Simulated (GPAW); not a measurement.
LiCe3: single point with PBE

LiCe3:

```
Ce Li
1.0
     4.73787    0.00000    0.00000
     0.00000    4.73787    0.00000
     0.00000    0.00000    4.73787
Ce Li
3 1
Direct
  0.49149 0.99474 0.50928
  0.99222 0.49778 0.48914
  0.50708 0.50119 0.00451
  0.99964 0.99447 0.00576
```

The cell comes from a database or a generator and needn't be the stable form of this composition.

The cell isn't the ideal one: atoms moved at random, drawn with an rms of 0.05 Å.

| Property | Result |
| --- | --- |
| Program | GPAW 26.7.0 |
| Task | single point |
| Functional | PBE |
| Potentials or basis | GPAW PAW data sets (gpaw-data 1.2.1) |
| Cutoff | 800 eV |
| Basis | pw |
| k mesh | 6 × 6 × 6 |
| Occupations | fermi-dirac, width 0.05 eV |
| Spin | collinear spin, ferromagnetic start |
| Starting moments | [1.0, 1.0, 1.0, 0.0] μB |
| Maxiter | 150 |

```json
{
  "Pressure": "-0.2 GPa",
  "Largest force": "0.116 eV/Å",
  "Band gap on the k mesh": "none (metal or under the smearing width)",
  "Net moment": "2.12 μB per cell",
  "Site moments": "Ce +0.53; Li +0.00 μB"
}
```

Forces on the atoms (eV/Å):
```
Ce  -0.049 -0.012  0.105
Ce  -0.020 -0.033 -0.053
Ce   0.072 -0.007  0.014
Li  -0.002  0.051 -0.066
```

Levels at points of the mesh, in eV from the Fermi level:
Spin up:
```tsv
k point	band 16	band 17	band 18	band 19	band 20	band 21	band 22	band 23
(0.00, 0.00, 0.00)	-1.10	-1.09	-1.05	-1.04	-0.04	0.15	0.15	0.15
(0.00, 0.00, 0.50)	-0.88	-0.22	-0.19	-0.06	0.10	0.12	0.13	0.17
(0.00, 0.50, 0.00)	-0.88	-0.23	-0.22	-0.03	0.10	0.12	0.12	0.17
(0.00, 0.50, 0.50)	-0.46	-0.30	-0.28	-0.26	0.05	0.06	0.07	0.13
(0.50, 0.00, 0.00)	-0.89	-0.23	-0.20	-0.06	0.10	0.12	0.12	0.17
(0.50, 0.00, 0.50)	-0.46	-0.28	-0.26	-0.24	0.05	0.05	0.05	0.14
(0.50, 0.50, 0.00)	-0.46	-0.31	-0.29	-0.27	0.05	0.06	0.07	0.12
(0.50, 0.50, 0.50)	-1.15	-0.12	0.00	0.00	0.00	0.16	0.17	0.19
```
Spin down:
```
           k point  band 13  band 14  band 15  band 16  band 17  band 18  band 19  band 20  band 21  band 22
(0.00, 0.00, 0.00)    -3.04    -2.77    -0.87    -0.87    -0.86    -0.86    -0.85     0.36     0.45     0.46
(0.00, 0.00, 0.50)    -1.79    -1.13    -0.93    -0.61     0.00     0.02     0.30     0.42     0.45     0.48
(0.00, 0.50, 0.00)    -1.79    -1.12    -0.93    -0.61    -0.01     0.00     0.32     0.42     0.45     0.48
(0.00, 0.50, 0.50)    -0.75    -0.62    -0.25    -0.23    -0.09    -0.05    -0.03     0.40     0.41     0.42
(0.50, 0.00, 0.00)    -1.79    -1.13    -0.93    -0.61    -0.01     0.02     0.30     0.42     0.46     0.48
(0.50, 0.00, 0.50)    -0.75    -0.64    -0.31    -0.22    -0.06    -0.05     0.00     0.40     0.40     0.41
(0.50, 0.50, 0.00)    -0.74    -0.62    -0.24    -0.23    -0.09    -0.06    -0.04     0.40     0.42     0.42
(0.50, 0.50, 0.50)    -2.36    -0.91    -0.90    -0.90     0.18     0.35     0.35     0.35     0.51     0.52
```

Run time: 26 min on 1 thread of Arm Neoverse V2 (shared host), peak memory 1.3 GiB.

Caveat: one-centre terms of the f shell are cut off; the magnetic or orbital state may not be the lowest; spin-orbit coupling is left out, which moves the levels of the heavy elements; without U or exact exchange the f levels are misplaced, which can close gaps and shift moments and volumes. The state reached can hang on the start; a lower one may exist.
